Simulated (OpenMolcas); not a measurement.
# Fe³⁺ among point charges: CASSCF and CASPT2 levels and susceptibility, part 2 of 2

Aim: the splitting of the states of Fe³⁺ in the field of 2 point charges, its lowest levels with spin-orbit coupling and its magnetic susceptibility.

OpenMolcas 26.06; ANO-RCC-VDZP, DKH2, active space 5 electrons in 5 orbitals (3d), orbitals: per spin and parity. Surroundings: 2 point charges of -3 e arranged as a linear pair (D∞h), 2.23 Å from the ion. The steps go on from the part before.

### 7 CASPT2: IPEA 0.25, imaginary shift 0.1 (closed shells correlated: 3s 3p)

a.inp reads:

```
>>> COPY JOB001 $Project.JobIph
&CASPT2
Multistate=1 1
Frozen=2 3
IPEA=0.25
Imaginary=0.1
MaxIter=60
WThr=0.0 0.3 0.05
PrWF=0.5
NoMix
>>> COPY JOB002 $Project.JobIph
&CASPT2
Multistate=24 1 2 3 4 5 6 7 8 9 10 11 12 13 14 15 16 17 18 19 20 21 22
23 24
NoMult
Frozen=2 3
IPEA=0.25
Imaginary=0.1
MaxIter=60
WThr=0.0 0.3 0.05
PrWF=0.5
NoMix
>>> COPY JOB003 $Project.JobIph
&CASPT2
Multistate=75 1 2 3 4 5 6 7 8 9 10 11 12 13 14 15 16 17 18 19 20 21 22
23 24 25 26 27 28 29 30 31 32 33 34 35 36 37 38 39 40 41 42 43 44 45 46
47 48 49 50 51 52 53 54 55 56 57 58 59 60 61 62 63 64 65 66 67 68 69 70
71 72 73 74 75
NoMult
Frozen=2 3
IPEA=0.25
Imaginary=0.1
MaxIter=60
WThr=0.0 0.3 0.05
PrWF=0.5
NoMix
```

The program printed:

```text
Orbital specifications:
      -----------------------

      Symmetry species                           1   2
                                                ag  au
      Frozen orbitals                            2   3
      Inactive orbitals                          1   3
      Active orbitals                            5   0
      Secondary orbitals                         7  13
      Deleted orbitals                           0   0
      Number of basis functions                 15  19
Type of calculation                        SS-CASPT2
      Fock operator                              state-specific
      IPEA shift                                 0.25
      Real shift                                 0.00
      Imaginary shift                            0.10
      The input orbitals will be transformed to quasi-canonical
Reference energy:       -1273.7577397673
      E2 (Non-variational):      -0.2630572950
      Shift correction:          -0.0000761367
      E2 (Variational):          -0.2631334317
      Total energy:           -1274.0208731990
      Residual norm:              0.0000000576
      Reference weight:           0.96132
      Contributions to the CASPT2 correlation energy
      Active & Virtual Only:         -0.0517274456
      One Inactive Excited:          -0.1355446346
      Two Inactive Excited:          -0.0757852148
::    CASPT2 Root  1     Total energy:  -1274.02087320
Orbital specifications:
      -----------------------

      Symmetry species                           1   2
                                                ag  au
      Frozen orbitals                            2   3
      Inactive orbitals                          1   3
      Active orbitals                            5   0
      Secondary orbitals                         7  13
      Deleted orbitals                           0   0
      Number of basis functions                 15  19
Type of calculation                        SS-CASPT2
      Fock operator                              state-specific
      IPEA shift                                 0.25
      Real shift                                 0.00
      Imaginary shift                            0.10
      The input orbitals will be transformed to quasi-canonical
Reference energy:       -1273.6005523884
      E2 (Non-variational):      -0.2759872459
      Shift correction:          -0.0000876380
      E2 (Variational):          -0.2760748839
      Total energy:           -1273.8766272723
      Residual norm:              0.0000002416
      Reference weight:           0.95838
      Contributions to the CASPT2 correlation energy
      Active & Virtual Only:         -0.0568362602
      One Inactive Excited:          -0.1427064415
      Two Inactive Excited:          -0.0764445441
Reference energy:       -1273.6005523884
      E2 (Non-variational):      -0.2759947049
      Shift correction:          -0.0000876362
      E2 (Variational):          -0.2760823411
      Total energy:           -1273.8766347295
      Residual norm:              0.0000002418
      Reference weight:           0.95838
      Contributions to the CASPT2 correlation energy
      Active & Virtual Only:         -0.0568357812
      One Inactive Excited:          -0.1427143762
      Two Inactive Excited:          -0.0764445474
::    CASPT2 Root  1     Total energy:  -1273.87662727
::    CASPT2 Root  2     Total energy:  -1273.87663473
::    CASPT2 Root  3     Total energy:  -1273.87725192
::    CASPT2 Root  4     Total energy:  -1273.87725190
::    CASPT2 Root  5     Total energy:  -1273.86679678
::    CASPT2 Root  6     Total energy:  -1273.86679678
::    CASPT2 Root  7     Total energy:  -1273.86667792
::    CASPT2 Root  8     Total energy:  -1273.86667648
::    CASPT2 Root  9     Total energy:  -1273.86098383
::    CASPT2 Root 10     Total energy:  -1273.87022046
::    CASPT2 Root 11     Total energy:  -1273.87022046
::    CASPT2 Root 12     Total energy:  -1273.85196583
::    CASPT2 Root 13     Total energy:  -1273.84147459
::    CASPT2 Root 14     Total energy:  -1273.84146481
::    CASPT2 Root 15     Total energy:  -1273.83462984
::    CASPT2 Root 16     Total energy:  -1273.81462585
::    CASPT2 Root 17     Total energy:  -1273.81462586
::    CASPT2 Root 18     Total energy:  -1273.76202654
::    CASPT2 Root 19     Total energy:  -1273.74854147
::    CASPT2 Root 20     Total energy:  -1273.74854147
::    CASPT2 Root 21     Total energy:  -1273.74908711
::    CASPT2 Root 22     Total energy:  -1273.74908711
::    CASPT2 Root 23     Total energy:  -1273.72933970
::    CASPT2 Root 24     Total energy:  -1273.72934428
Orbital specifications:
      -----------------------

      Symmetry species                           1   2
                                                ag  au
      Frozen orbitals                            2   3
      Inactive orbitals                          1   3
      Active orbitals                            5   0
      Secondary orbitals                         7  13
      Deleted orbitals                           0   0
      Number of basis functions                 15  19
Type of calculation                        SS-CASPT2
      Fock operator                              state-specific
      IPEA shift                                 0.25
      Real shift                                 0.00
      Imaginary shift                            0.10
      The input orbitals will be transformed to quasi-canonical
Reference energy:       -1273.5239662960
      E2 (Non-variational):      -0.2757122405
      Shift correction:          -0.0001085237
      E2 (Variational):          -0.2758207643
      Total energy:           -1273.7997870603
      Residual norm:              0.0000001943
      Reference weight:           0.95742
      Contributions to the CASPT2 correlation energy
      Active & Virtual Only:         -0.0542170442
      One Inactive Excited:          -0.1524808737
      Two Inactive Excited:          -0.0690143226
Reference energy:       -1273.5235693186
      E2 (Non-variational):      -0.2760028960
      Shift correction:          -0.0000904199
      E2 (Variational):          -0.2760933159
      Total energy:           -1273.7996626345
      Residual norm:              0.0000001924
      Reference weight:           0.95815
      Contributions to the CASPT2 correlation energy
      Active & Virtual Only:         -0.0542938167
      One Inactive Excited:          -0.1517004537
      Two Inactive Excited:          -0.0700086256
::    CASPT2 Root  1     Total energy:  -1273.79978706
::    CASPT2 Root  2     Total energy:  -1273.79966263
::    CASPT2 Root  3     Total energy:  -1273.79966330
::    CASPT2 Root  4     Total energy:  -1273.79964367
::    CASPT2 Root  5     Total energy:  -1273.79964367
::    CASPT2 Root  6     Total energy:  -1273.79806774
::    CASPT2 Root  7     Total energy:  -1273.79806778
::    CASPT2 Root  8     Total energy:  -1273.79812850
::    CASPT2 Root  9     Total energy:  -1273.79811875
::    CASPT2 Root 10     Total energy:  -1273.79483206
::    CASPT2 Root 11     Total energy:  -1273.79483211
::    CASPT2 Root 12     Total energy:  -1273.79342984
::    CASPT2 Root 13     Total energy:  -1273.79342984
::    CASPT2 Root 14     Total energy:  -1273.79069824
::    CASPT2 Root 15     Total energy:  -1273.79071266
::    CASPT2 Root 16     Total energy:  -1273.78959173
::    CASPT2 Root 17     Total energy:  -1273.78959172
::    CASPT2 Root 18     Total energy:  -1273.78367544
::    CASPT2 Root 19     Total energy:  -1273.78367179
::    CASPT2 Root 20     Total energy:  -1273.78716687
::    CASPT2 Root 21     Total energy:  -1273.78069840
::    CASPT2 Root 22     Total energy:  -1273.77653360
::    CASPT2 Root 23     Total energy:  -1273.77653301
::    CASPT2 Root 24     Total energy:  -1273.77740962
::    CASPT2 Root 25     Total energy:  -1273.77740962
::    CASPT2 Root 26     Total energy:  -1273.76980475
::    CASPT2 Root 27     Total energy:  -1273.76981141
::    CASPT2 Root 28     Total energy:  -1273.77027940
::    CASPT2 Root 29     Total energy:  -1273.77027959
::    CASPT2 Root 30     Total energy:  -1273.76511747
```

Time for this run: 5.4 s (1 thread of AMD EPYC 9R45 (Zen 5), shared host).

SS-CASPT2: lowest energy less the reference's lowest, -0.2631 hartree; reference weights 0.950 to 0.961.

States without spin-orbit coupling:

| state | degeneracy | E (cm-1) | free-ion L (%) |
| --- | --- | --- | --- |
| 6Sigma | 1 | 0 | S (100) |
| 4Phi | 2 | 31521 | G (91) |
| 4Delta | 2 | 31658 | G (83) |
| 4Pi | 2 | 33064 | P (55) |
| 4Pi | 2 | 33816 | G (92) |
| 4Gamma | 2 | 33842 | G (100) |
| 4Sigma | 1 | 35092 | G (100) |
| 4Sigma | 1 | 37071 | P (100) |
| 4Delta | 2 | 39375 | D (79) |
| 4Sigma | 1 | 40876 | D (100) |
| 4Pi | 2 | 45266 | D (50) |
| 2Sigma | 1 | 48523 | I (95) |
| 2Gamma | 2 | 48550 | I (86) |
| 2Pi | 2 | 48554 | I (95) |
| 2Delta | 2 | 48888 | I (96) |
| 2Phi | 2 | 48900 | I (92) |
| 2H | 2 | 49610 | I (94) |
| 2I | 2 | 49918 | I (100) |
| 2Delta | 2 | 50516 | D (58) |
| 2Pi | 2 | 50760 | F (49) |
| 2Sigma | 1 | 51293 | F (80) |
| 2Phi | 2 | 52059 | F (88) |
| 2Sigma | 1 | 52712 | D (92) |
| 2Pi | 2 | 53434 | H (37) |

With spin-orbit coupling:

```
E (cm-1)  Degeneracy  2S+1                g
       0           2     6  0.00 0.00 10.01
       1           2     6   0.00 0.00 6.01
       1           2     6   2.00 6.01 6.01
   31300           2     4   0.00 0.00 9.21
   31370           2     4   0.00 0.00 5.18
   31400           2     4  0.00 0.00 12.00
   31510           2     4   0.00 0.00 0.89
   31580           2     4   0.00 0.00 8.79
   31690           2     4   0.00 0.00 4.95
   31800           2     4   0.00 0.00 1.20
   31870           2     4   0.00 0.00 1.96
   32560           2     4   0.00 0.00 7.87
   32900           2     4   0.00 0.00 3.90
   33210           2     4   0.02 0.28 0.28
   33510           2     4   0.47 0.47 3.97
   33670           2     4   0.00 0.00 8.00
   33760           2     4   0.00 0.00 4.00
   33830           2     4   0.00 0.00 2.01
   33850           2     4  0.00 0.00 14.00
   33860           2     4   0.00 0.00 6.01
   33860           2     4  0.00 0.00 10.01
   33880           2     4   0.01 0.55 0.55
   34050           2     4   0.30 0.30 3.99
   35090           2     4   2.00 3.76 3.76
```

Powder χT (cm³ K/mol): 4.36 at 2 K, 4.38 at 5 K, 4.38 at 10 K, 4.39 at 20 K, 4.39 at 50 K, 4.39 at 100 K, 4.39 at 150 K, 4.39 at 200 K, 4.39 at 250 K, 4.39 at 300 K.

### 8 The methods side by side

A. CASSCF
B. SS-CASPT2, IPEA 0.25, imaginary shift 0.1 (closed shells correlated: 3s 3p)

| method | ground state | first gap with spin-orbit (cm-1) | χT at 300 K |
| --- | --- | --- | --- |
| A | 6Sigma | 0.7 | 4.39 |
| B | 6Sigma | 0.7 | 4.39 |

### 9 Results

The summary covers parts 1 to 2.

| quantity | value |
| --- | --- |
| method | SS-CASPT2, IPEA 0.25, imaginary shift 0.1 (closed shells correlated: 3s 3p) |
| spin-free ground state | 6Sigma, 1-fold in its orbital part |
| lowest level | 2-fold, g = 0.00, 0.00, 10.01 |
| next level | 0.7 cm⁻¹ |
| χT at 300 K | 4.39 cm³ K/mol |
| effective moment at 300 K | 5.92 μB |

Cost by method:

| method | time of its own steps | time with the reference |
| --- | --- | --- |
| A. CASSCF | 18 s | 18 s |
| B. SS-CASPT2, IPEA 0.25, imaginary shift 0.1, +3s 3p | 5.4 s | 23 s |

Times are of one thread on a shared host.

What this shows: The spin-free ground state (6Sigma) comes to 100 % from free-ion S terms and keeps the highest spin of the shell. χT at 300 K is 4.39, against 4.39 cm³ K/mol for the spin alone, as a half-filled shell (L = 0) has no orbital moment. An active space of the d shell alone favours high spin; real ions in strong fields can be low spin. CASPT2 does not keep the components of a term degenerate, and the means are used. The field of point charges can differ much from that of real complexes. With metal d orbitals alone active, the gaps between spin states are rough; where two lie within a few thousand cm-1, their order is open. This is an electrostatic model: the charges have no orbitals.
